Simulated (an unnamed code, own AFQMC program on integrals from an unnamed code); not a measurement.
# The cobalt atom (quartet): AFQMC on the coupled-cluster ladder, def2-SVP

Aim: compute the cobalt atom (quartet) with auxiliary-field quantum Monte Carlo on the same integrals as coupled cluster, and set the energies side by side.

The runs use the unnamed code, Gaussian basis, and an in-house AFQMC program on its integrals; all values are calculated; def2-SVP, frozen cores.

To be run: Full CI; CCSD(T) on UHF; Full CI in the symmetry of the determinant; PBE (unrestricted); r2SCAN (unrestricted); PBE0 (unrestricted); B3LYP (unrestricted); Full CI; wB97M-V (unrestricted); B2PLYP (unrestricted); Full CI (sextet); CCSDT(Q) on UHF; CCSDTQ on UHF; CCSD(T) on UHF; CCSD(T) on UHF; PBE (unrestricted); r2SCAN (unrestricted); PBE0 (unrestricted); B3LYP (unrestricted); wB97M-V (unrestricted); B2PLYP (unrestricted); Phaseless AFQMC, CISD trial on UHF; Phaseless AFQMC, single-determinant trial on UHF; Free-projection AFQMC, CISD trial on UHF; Phaseless AFQMC, CID trial on UHF; Free-projection AFQMC, CISD trial on UHF.

4 further runs of the same task are left out: 4 that didn't finish. Runs told in other sessions of the task aren't counted.

### Step 1. The atom

A free atom, in its lowest state of this spin that the program finds.

1 atom, charge 0, spin multiplicity 4.

### Step 2. Full CI

in.yaml

```yaml
crystal:
  periodic: [false, false, false]
  atoms:
    - {symbol: Co, position_ang: [0.000000, 0.000000, 0.000000]}
basis:
  gaussian: {orbitals: def2-SVP}
magnetization: {spin_polarized: false, initial_magnetization: 3}
correlation: {method: fci, electrons: outside_noble_gas}
```

Launch:

```console
$ dft run in.yaml --threads 1 --pin off --events-out ev --progress --plain --max-ram 24576MiB --backend cuda --devices 0, --max-vram 18GiB
```

Output (excerpt; [...] marks lines left out):

```text
Functional definition: HF
  name "HF"
  cite "Fock, Z. Phys. 61, 126 (1930) doi:10.1007/BF01340294"
  parent pbe
[...]
327 factors; integrals over basis functions are off by at most 3.3e-8 eV
[...]
mean field -37584.50951347 eV, -1381.2052489246 hartree, gradient 3.2e-7 eV, S^2 3.750000; 12 other end points of the search recorded, 0 dependent functions left out
[...]
determinant -37584.50951347 eV, -1381.2052489246 hartree, with singles and doubles -37588.74844753 eV, -1381.3610268779 hartree
determinant -37584.07160664 eV, -1381.1891561455 hartree, with singles and doubles -37588.52507848 eV, -1381.3528182168 hartree
[...]
determinant -37581.86948532 eV, -1381.1082296796 hartree, with singles and doubles -37586.92788553 eV, -1381.2941224584 hartree
determinant -37584.50951347 eV, -1381.2052489246 hartree, with singles and doubles -37588.74811106 eV, -1381.3610145129 hartree
determinant -37584.07160664 eV, -1381.1891561455 hartree, with singles and doubles -37588.53449763 eV, -1381.3531643643 hartree
9 core orbitals not correlated: weight in the atoms' cores, before any rotation towards them, 1.000 or more for the frozen orbitals, at most 0.000 for the correlated occupied ones
reference -37584.50951347 eV, -1381.2052489246 hartree; 6, 3 occupied and 16, 19 virtual orbitals, 327 factors
state -37588.85407566 eV, -1381.3649086402 hartree
Total energy: -37588.85407566 eV, -1381.3649086402 hartree
```

Wall time 21 s (1 × NVIDIA H100 80GB HBM3 with 1 thread of AMD EPYC 7R13 (Zen 3), shared host); peak host memory 1 GiB.

From the report: 14,363,860 determinants, symmetry B2g.

### Step 3. CCSD(T) on UHF

in.yaml

```yaml
crystal:
  periodic: [false, false, false]
  atoms:
    - {symbol: Co, position_ang: [0.000000, 0.000000, 0.000000]}
basis:
  gaussian: {orbitals: def2-SVP}
magnetization: {spin_polarized: true, initial_magnetization: 3}
correlation: {method: ccsd_t, electrons: outside_noble_gas, hamiltonian_folder: ham}
```

Same command.

Output (excerpt; [...] marks lines left out):

```text
Functional definition: HF
  name "HF"
  cite "Fock, Z. Phys. 61, 126 (1930) doi:10.1007/BF01340294"
  parent pbe
[...]
237 factors; integrals over basis functions are off by at most 1.3e-4 eV
[...]
mean field -37584.66691444 eV, -1381.2110333035 hartree, gradient 1.2e-6 eV, S^2 3.758740; 15 other end points of the search recorded, 0 dependent functions left out
[...]
9 core orbitals not correlated: weight in the atoms' cores, before any rotation towards them, 1.000 or more for the frozen orbitals, at most 0.000 for the correlated occupied ones
reference -37584.66691444 eV, -1381.2110333035 hartree; 6, 3 occupied and 16, 19 virtual orbitals, 237 factors
second order -3.84529848 eV of doubles, -0.00000000 eV of singles
cycle   1  -4.18488301 eV  change    4.7e-7 eV  update   6.6e-7
perturbative correction -0.10430692 eV, -0.0038332088 hartree
Total energy: -37588.95610438 eV, -1381.3686581263 hartree
```

Wall time 4.7 s (1 × NVIDIA H100 80GB HBM3 with 1 thread of AMD EPYC 7R13 (Zen 3), shared host); peak host memory 0.8 GiB.

From the report: ⟨S²⟩ of the determinant 3.759 (pure quartet: 3.75); correlation -4.2892 eV; T1 0.014; largest double amplitude 0.13.

This run also writes the integrals to the folder ham.

### Step 4. Full CI in the symmetry of the determinant

in.yaml

```yaml
crystal:
  periodic: [false, false, false]
  atoms:
    - {symbol: Co, position_ang: [0.000000, 0.000000, 0.000000]}
basis:
  gaussian: {orbitals: def2-SVP, occupation: {up: {"Ag": 6, "B1g": 1, "B1u": 2, "B2g": 1, "B2u": 2, "B3g": 1, "B3u": 2}, down: {"Ag": 5, "B1u": 2, "B2u": 2, "B3g": 1, "B3u": 2}}}
magnetization: {spin_polarized: false, initial_magnetization: 3}
correlation: {method: fci, electrons: outside_noble_gas}
```

Launched as before.

Output (excerpt; [...] marks lines left out):

```text
Functional definition: HF
  name "HF"
  cite "Fock, Z. Phys. 61, 126 (1930) doi:10.1007/BF01340294"
  parent pbe
[...]
327 factors; integrals over basis functions are off by at most 3.3e-8 eV
[...]
mean field -37581.86948532 eV, -1381.1082296796 hartree, gradient 1.2e-6 eV, S^2 3.750000; 0 other end points of the search recorded, 0 dependent functions left out
[...]
9 core orbitals not correlated: weight in the atoms' cores, before any rotation towards them, 1.000 or more for the frozen orbitals, at most 0.000 for the correlated occupied ones
reference -37581.86948532 eV, -1381.1082296796 hartree; 6, 3 occupied and 16, 19 virtual orbitals, 327 factors
state -37588.75345546 eV, -1381.3612109159 hartree
Total energy: -37588.75345546 eV, -1381.3612109159 hartree
```

It took 6 s on 1 × NVIDIA H100 80GB HBM3 with 1 thread of AMD EPYC 7R13 (Zen 3), shared host; peak host memory 0.97 GiB.

From the report: 14,363,860 determinants, symmetry B3g.

### Step 5. PBE (unrestricted)

in.yaml

```yaml
crystal:
  periodic: [false, false, false]
  atoms:
    - {symbol: Co, position_ang: [0.000000, 0.000000, 0.000000]}
basis:
  gaussian: {orbitals: def2-SVP}
magnetization: {spin_polarized: true, initial_magnetization: 3}
hamiltonian: {xc: {name: PBE}}
output: {orbitals: {seedname: orbitals}}
```

Launch:

```console
$ dft run in.yaml --threads 1 --pin off --events-out ev --progress --plain --max-ram 8192MiB --backend cpu
```

Output (excerpt; [...] marks lines left out):

```text
Functional definition: PBE
  name "PBE"
  cite "Perdew, Burke & Ernzerhof, Phys. Rev. Lett. 77, 3865 (1996) doi:10.1103/PhysRevLett.77.3865"
  parent pbe
[...]
358 factors; their error is unknown
[...]
mean field -37613.28299900 eV, -1382.2626550145 hartree, gradient 1.9e-6 eV, S^2 3.752614; 30 other end points of the search recorded, 0 dependent functions left out
reference -37613.28302740 eV, -1382.2626560582 hartree; 15, 12 occupied and 16, 19 virtual orbitals, 358 factors
Total energy: -37613.28302740 eV, -1382.2626560582 hartree
```

Wall time 11 s (1 thread of AMD EPYC 7R13 (Zen 3), shared host); peak memory 0.73 GiB.

From the report: ⟨S²⟩ of the determinant 3.753 (pure quartet: 3.75).

### Step 6. r2SCAN (unrestricted)

Edit in.yaml of step 5 so:

```diff
@@ -7,3 +7,2 @@
 magnetization: {spin_polarized: true, initial_magnetization: 3}
-hamiltonian: {xc: {name: PBE}}
-output: {orbitals: {seedname: orbitals}}
+hamiltonian: {xc: {name: r2SCAN}}
```

Launched as before.

Output (excerpt; [...] marks lines left out):

```text
Functional definition: r2SCAN
  name "r2SCAN"
  cite "Furness, Kaplan, Ning, Perdew & Sun, J. Phys. Chem. Lett. 11, 8208 (2020) doi:10.1021/acs.jpclett.0c02405"
  cite "Furness, Kaplan, Ning, Perdew & Sun, J. Phys. Chem. Lett. 11, 9248 (2020) doi:10.1021/acs.jpclett.0c03077"
  parent r2scan
[...]
358 factors; their error is unknown
[...]
mean field -37619.53258923 eV, -1382.4923232190 hartree, gradient 2.3e-6 eV, S^2 3.756486; 8 other end points of the search recorded, 0 dependent functions left out
reference -37619.53261265 eV, -1382.4923240797 hartree; 15, 12 occupied and 16, 19 virtual orbitals, 358 factors
Total energy: -37619.53261265 eV, -1382.4923240797 hartree
```

It took 13 s on 1 thread of AMD EPYC 7R13 (Zen 3), shared host; peak memory 0.73 GiB.

From the report: ⟨S²⟩ of the determinant 3.756 (pure quartet: 3.75).

### Step 7. PBE0 (unrestricted)

Edit in.yaml of step 6 so:

```diff
@@ -7,2 +7,3 @@
 magnetization: {spin_polarized: true, initial_magnetization: 3}
-hamiltonian: {xc: {name: r2SCAN}}
+hamiltonian: {xc: {name: PBE0}}
+output: {orbitals: {seedname: orbitals}}
```

Launched as before.

Output (excerpt; [...] marks lines left out):

```text
Functional definition: PBE0
  name "PBE0"
  cite "Adamo & Barone, J. Chem. Phys. 110, 6158 (1999) doi:10.1063/1.478522"
  cite "Perdew, Burke & Ernzerhof, Phys. Rev. Lett. 77, 3865 (1996) doi:10.1103/PhysRevLett.77.3865"
  parent pbe
[...]
237 factors; integrals over basis functions are off by at most 1.3e-4 eV
[...]
mean field -37614.06957086 eV, -1382.2915609970 hartree, gradient 1.0e-5 eV, S^2 3.754265; 6 other end points of the search recorded, 0 dependent functions left out
reference -37614.06959280 eV, -1382.2915618034 hartree; 15, 12 occupied and 16, 19 virtual orbitals, 237 factors
Total energy: -37614.06959280 eV, -1382.2915618034 hartree
```

Run time: 1.9 s. Hardware: 1 thread of AMD EPYC 7R13 (Zen 3), shared host; peak memory 0.73 GiB.

From the report: ⟨S²⟩ of the determinant 3.754 (pure quartet: 3.75).

### Step 8. B3LYP (unrestricted)

Edit in.yaml of step 7 so:

```diff
@@ -7,3 +7,2 @@
 magnetization: {spin_polarized: true, initial_magnetization: 3}
-hamiltonian: {xc: {name: PBE0}}
-output: {orbitals: {seedname: orbitals}}
+hamiltonian: {xc: {name: B3LYP}}
```

The command is unchanged.

Output (excerpt; [...] marks lines left out):

```text
Functional definition: B3LYP
  name "B3LYP"
  cite "Stephens, Devlin, Chabalowski & Frisch, J. Phys. Chem. 98, 11623 (1994) doi:10.1021/j100096a001"
  cite "Becke, Phys. Rev. A 38, 3098 (1988) doi:10.1103/PhysRevA.38.3098"
  cite "Lee, Yang & Parr, Phys. Rev. B 37, 785 (1988) doi:10.1103/PhysRevB.37.785"
  cite "Vosko, Wilk & Nusair, Can. J. Phys. 58, 1200 (1980) doi:10.1139/p80-159"
[...]
237 factors; integrals over basis functions are off by at most 1.3e-4 eV
[...]
mean field -37621.49608208 eV, -1382.5644802506 hartree, gradient 2.1e-5 eV, S^2 3.753171; 7 other end points of the search recorded, 0 dependent functions left out
reference -37621.49623349 eV, -1382.5644858146 hartree; 15, 12 occupied and 16, 19 virtual orbitals, 237 factors
Total energy: -37621.49623349 eV, -1382.5644858146 hartree
```

It took 2.2 s on 1 thread of AMD EPYC 7R13 (Zen 3), shared host; peak memory 0.73 GiB.

From the report: ⟨S²⟩ of the determinant 3.753 (pure quartet: 3.75).

### Step 9. Full CI

in.yaml

```yaml
hamiltonian:
  integrals:
    folder: ../ham
correlation: {method: fci}
```

Launch:

```console
$ dft run in.yaml --threads 1 --pin off --events-out ev --progress --plain --max-ram 24576MiB --backend cuda --devices 0, --max-vram 18GiB
```

Output:

```text
Functional definition: HF
  name "HF"
  cite "Fock, Z. Phys. 61, 126 (1930) doi:10.1007/BF01340294"
  parent pbe
  exchange = exact_x
  correlation = 0
reference -37584.66691444 eV, -1381.2110333035 hartree; 6, 3 occupied and 16, 19 virtual orbitals, 237 factors
state -37588.95696791 eV, -1381.3686898605 hartree
Total energy: -37588.95696791 eV, -1381.3686898605 hartree
```

Run time: 24 s. Hardware: 1 × NVIDIA H100 80GB HBM3 with 1 thread of AMD EPYC 7R13 (Zen 3), shared host; peak host memory 0.95 GiB.

From the report: 14,363,860 determinants.

### Step 10. wB97M-V (unrestricted)

in.yaml

```yaml
crystal:
  periodic: [false, false, false]
  atoms:
    - {symbol: Co, position_ang: [0.000000, 0.000000, 0.000000]}
basis:
  gaussian: {orbitals: def2-SVP}
magnetization: {spin_polarized: true, initial_magnetization: 3}
hamiltonian: {xc: {name: wB97M-V}}
output: {orbitals: {seedname: orbitals}}
```

Launch:

```console
$ dft run in.yaml --threads 1 --pin off --events-out ev --progress --plain --max-ram 8192MiB --backend cpu
```

Output (excerpt; [...] marks lines left out):

```text
Functional definition: wB97M-V
  name "wB97M-V"
  cite "Mardirossian & Head-Gordon, J. Chem. Phys. 144, 214110 (2016) doi:10.1063/1.4952647"
  cite "Becke, J. Chem. Phys. 107, 8554 (1997) doi:10.1063/1.475007"
  cite "Vydrov & Van Voorhis, J. Chem. Phys. 133, 244103 (2010) doi:10.1063/1.3521275"
  # Of w^i u^j: cxij and so on, Table III.
[...]
  gx(w, u) = 1 - cx + cx01*u + cx10*w
[...]
237 factors; integrals over basis functions are off by at most 1.3e-4 eV
45 factors; integrals over basis functions are off by at most 5.5e-4 eV
[...]
mean field -37618.39440537 eV, -1382.4504957339 hartree, gradient 2.4e-5 eV, S^2 3.752553; 8 other end points of the search recorded, 0 dependent functions left out
reference -37618.39443833 eV, -1382.4504969451 hartree; 15, 12 occupied and 16, 19 virtual orbitals, 237 factors
Total energy: -37618.39443833 eV, -1382.4504969451 hartree
```

It took 7.5 s on 1 thread of AMD EPYC 7R13 (Zen 3), shared host; peak memory 0.73 GiB.

From the report: ⟨S²⟩ of the determinant 3.753 (pure quartet: 3.75).

### Step 11. B2PLYP (unrestricted)

Edit in.yaml of step 10 so:

```diff
@@ -7,3 +7,3 @@
 magnetization: {spin_polarized: true, initial_magnetization: 3}
-hamiltonian: {xc: {name: wB97M-V}}
-output: {orbitals: {seedname: orbitals}}
+hamiltonian: {xc: {name: B2PLYP}}
+correlation: {electrons: outside_noble_gas}
```

Same command.

Output (excerpt; [...] marks lines left out):

```text
Functional definition: B2PLYP
  name "B2PLYP"
  cite "Grimme, J. Chem. Phys. 124, 034108 (2006) doi:10.1063/1.2148954"
  cite "Becke, Phys. Rev. A 38, 3098 (1988) doi:10.1103/PhysRevA.38.3098"
  cite "Lee, Yang & Parr, Phys. Rev. B 37, 785 (1988) doi:10.1103/PhysRevB.37.785"
[...]
237 factors; integrals over basis functions are off by at most 1.3e-4 eV
[...]
mean field -37610.83584273 eV, -1382.1727236800 hartree, gradient 7.3e-6 eV, S^2 3.754386; 10 other end points of the search recorded, 0 dependent functions left out
9 core orbitals not correlated: weight in the atoms' cores, before any rotation towards them, 1.000 or more for the frozen orbitals, at most 0.000 for the correlated occupied ones
reference -37610.83593763 eV, -1382.1727271678 hartree; 6, 3 occupied and 16, 19 virtual orbitals, 237 factors
second order -4.62645912 eV of doubles, -0.00000000 eV of singles
Total energy: -37612.08508160 eV, -1382.2186323618 hartree
```

It took 2.6 s on 1 thread of AMD EPYC 7R13 (Zen 3), shared host; peak memory 0.73 GiB.

From the report: ⟨S²⟩ of the determinant 3.754 (pure quartet: 3.75).

### Step 12. Full CI (sextet)

in.yaml

```yaml
crystal:
  periodic: [false, false, false]
  atoms:
    - {symbol: Co, position_ang: [0.000000, 0.000000, 0.000000]}
basis:
  gaussian: {orbitals: def2-SVP}
magnetization: {spin_polarized: false, initial_magnetization: 5}
correlation: {method: fci, electrons: outside_noble_gas}
```

Launch:

```console
$ dft run in.yaml --threads 1 --pin off --events-out ev --progress --plain --max-ram 24576MiB --backend cuda --devices 0, --max-vram 18GiB
```

Output (excerpt; [...] marks lines left out):

```text
Functional definition: HF
  name "HF"
  cite "Fock, Z. Phys. 61, 126 (1930) doi:10.1007/BF01340294"
  parent pbe
[...]
327 factors; integrals over basis functions are off by at most 3.3e-8 eV
[...]
mean field -37581.60789105 eV, -1381.0986162675 hartree, gradient 1.7e-6 eV, S^2 8.750000; 18 other end points of the search recorded, 0 dependent functions left out
[...]
determinant -37581.58123691 eV, -1381.0976367456 hartree, with singles and doubles -37584.99243022 eV, -1381.2229957877 hartree
9 core orbitals not correlated: weight in the atoms' cores, before any rotation towards them, 1.000 or more for the frozen orbitals, at most 0.000 for the correlated occupied ones
reference -37581.59521885 eV, -1381.0981505727 hartree; 7, 2 occupied and 15, 20 virtual orbitals, 327 factors
state -37585.17250795 eV, -1381.2296135221 hartree
Total energy: -37585.17250795 eV, -1381.2296135221 hartree
```

Wall time 43 s (1 × NVIDIA H100 80GB HBM3 with 1 thread of AMD EPYC 7R13 (Zen 3), shared host); peak host memory 1.5 GiB.

From the report: 4,924,072 determinants, symmetry B3u.

### Step 13. CCSDT(Q) on UHF

in.yaml

```yaml
crystal:
  periodic: [false, false, false]
  atoms:
    - {symbol: Co, position_ang: [0.000000, 0.000000, 0.000000]}
basis:
  gaussian: {orbitals: def2-SVP}
magnetization: {spin_polarized: true, initial_magnetization: 3}
correlation: {method: ccsdt_q, electrons: outside_noble_gas}
```

Same command.

Output (excerpt; [...] marks lines left out):

```text
Functional definition: HF
  name "HF"
  cite "Fock, Z. Phys. 61, 126 (1930) doi:10.1007/BF01340294"
  parent pbe
[...]
327 factors; integrals over basis functions are off by at most 3.3e-8 eV
[...]
mean field -37584.66691630 eV, -1381.2110333717 hartree, gradient 3.0e-6 eV, S^2 3.758740; 15 other end points of the search recorded, 0 dependent functions left out
[...]
reference -37584.66691630 eV, -1381.2110333717 hartree; 6, 3 occupied and 16, 19 virtual orbitals, 327 factors
second order -3.84531839 eV of doubles, -0.00000000 eV of singles
cycle   1  -4.00212720 eV  change   -1.6e-1 eV  update   6.9e-2
[...]
cycle  21  -4.29651425 eV  change   -1.2e-8 eV  update   1.0e-6
perturbative correction 0.00681921 eV, 0.0002506015 hartree
Total energy: -37588.95661134 eV, -1381.3686767567 hartree
```

Wall time 8.5 s (1 × NVIDIA H100 80GB HBM3 with 1 thread of AMD EPYC 7R13 (Zen 3), shared host); peak host memory 0.82 GiB.

From the report: ⟨S²⟩ of the determinant 3.759 (pure quartet: 3.75); correlation -4.2897 eV; T1 0.015; largest double amplitude 0.13.

### Step 14. CCSDTQ on UHF

Edit in.yaml of step 13 so:

```diff
@@ -7,2 +7,2 @@
 magnetization: {spin_polarized: true, initial_magnetization: 3}
-correlation: {method: ccsdt_q, electrons: outside_noble_gas}
+correlation: {method: ccsdtq, electrons: outside_noble_gas}
```

Same command.

Output (excerpt; [...] marks lines left out):

```text
Functional definition: HF
  name "HF"
  cite "Fock, Z. Phys. 61, 126 (1930) doi:10.1007/BF01340294"
  parent pbe
[...]
327 factors; integrals over basis functions are off by at most 3.3e-8 eV
[...]
mean field -37584.66691630 eV, -1381.2110333717 hartree, gradient 3.0e-6 eV, S^2 3.758740; 15 other end points of the search recorded, 0 dependent functions left out
[...]
9 core orbitals not correlated: weight in the atoms' cores, before any rotation towards them, 1.000 or more for the frozen orbitals, at most 0.000 for the correlated occupied ones
reference -37584.66691630 eV, -1381.2110333717 hartree; 6, 3 occupied and 16, 19 virtual orbitals, 327 factors
second order -3.84531839 eV of doubles, -0.00000000 eV of singles
cycle   1  -4.00212720 eV  change   -1.6e-1 eV  update   6.9e-2
[...]
cycle  27  -4.29101545 eV  change   -3.6e-8 eV  update   3.7e-7
Total energy: -37588.95793174 eV, -1381.3687252808 hartree
```

It took 22 s on 1 × NVIDIA H100 80GB HBM3 with 1 thread of AMD EPYC 7R13 (Zen 3), shared host; peak host memory 0.84 GiB.

From the report: ⟨S²⟩ of the determinant 3.759 (pure quartet: 3.75); correlation -4.2910 eV; T1 0.015; largest double amplitude 0.13.

### Step 15. CCSD(T) on UHF

in.yaml

```yaml
crystal:
  periodic: [false, false, false]
  atoms:
    - {symbol: Co, position_ang: [0.000000, 0.000000, 0.000000]}
basis:
  gaussian: {orbitals: def2-TZVPP}
magnetization: {spin_polarized: true, initial_magnetization: 3}
correlation: {method: ccsd_t, electrons: outside_noble_gas}
```

Same command.

Output (excerpt; [...] marks lines left out):

```text
Functional definition: HF
  name "HF"
  cite "Fock, Z. Phys. 61, 126 (1930) doi:10.1007/BF01340294"
  parent pbe
[...]
451 factors; integrals over basis functions are off by at most 1.9e-4 eV
[...]
mean field -37589.74047563 eV, -1381.3974832381 hartree, gradient 2.7e-6 eV, S^2 3.759820; 23 other end points of the search recorded, 0 dependent functions left out
[...]
9 core orbitals not correlated: weight in the atoms' cores, before any rotation towards them, 1.000 or more for the frozen orbitals, at most 0.000 for the correlated occupied ones
reference -37589.74047563 eV, -1381.3974832381 hartree; 6, 3 occupied and 49, 52 virtual orbitals, 451 factors
second order -6.52750537 eV of doubles, -0.00000000 eV of singles
cycle   1  -6.65960374 eV  change   -1.3e-6 eV  update   6.1e-6
perturbative correction -0.21039947 eV, -0.0077320378 hartree
Total energy: -37596.61047883 eV, -1381.6499511992 hartree
```

Run time: 7.5 s. Hardware: 1 × NVIDIA H100 80GB HBM3 with 1 thread of AMD EPYC 7R13 (Zen 3), shared host; peak host memory 0.81 GiB.

From the report: ⟨S²⟩ of the determinant 3.760 (pure quartet: 3.75); correlation -6.8700 eV; T1 0.020; largest double amplitude 0.12.

### Step 16. CCSD(T) on UHF

Edit in.yaml of step 15 so:

```diff
@@ -5,3 +5,3 @@
 basis:
-  gaussian: {orbitals: def2-TZVPP}
+  gaussian: {orbitals: "def2-QZVPP.json"}
 magnetization: {spin_polarized: true, initial_magnetization: 3}
```

Same command.

Output (excerpt; [...] marks lines left out):

```text
Functional definition: HF
  name "HF"
  cite "Fock, Z. Phys. 61, 126 (1930) doi:10.1007/BF01340294"
  parent pbe
[...]
705 factors; integrals over basis functions are off by at most 1.7e-4 eV
[...]
mean field -37590.52399207 eV, -1381.4262769363 hartree, gradient 2.3e-6 eV, S^2 3.759967; 16 other end points of the search recorded, 0 dependent functions left out
[...]
9 core orbitals not correlated: weight in the atoms' cores, before any rotation towards them, 1.000 or more for the frozen orbitals, at most 0.000 for the correlated occupied ones
reference -37590.52399207 eV, -1381.4262769363 hartree; 6, 3 occupied and 85, 88 virtual orbitals, 705 factors
second order -7.00802576 eV of doubles, -0.00000000 eV of singles
cycle   1  -7.07822608 eV  change   -1.2e-6 eV  update   6.5e-6
perturbative correction -0.25989300 eV, -0.0095508916 hartree
Total energy: -37597.86211115 eV, -1381.6959478386 hartree
```

Wall time 8 s (1 × NVIDIA H100 80GB HBM3 with 1 thread of AMD EPYC 7R13 (Zen 3), shared host); peak host memory 0.82 GiB.

From the report: ⟨S²⟩ of the determinant 3.760 (pure quartet: 3.75); correlation -7.3381 eV; T1 0.023; largest double amplitude 0.06.

[end of part 1 of 2]
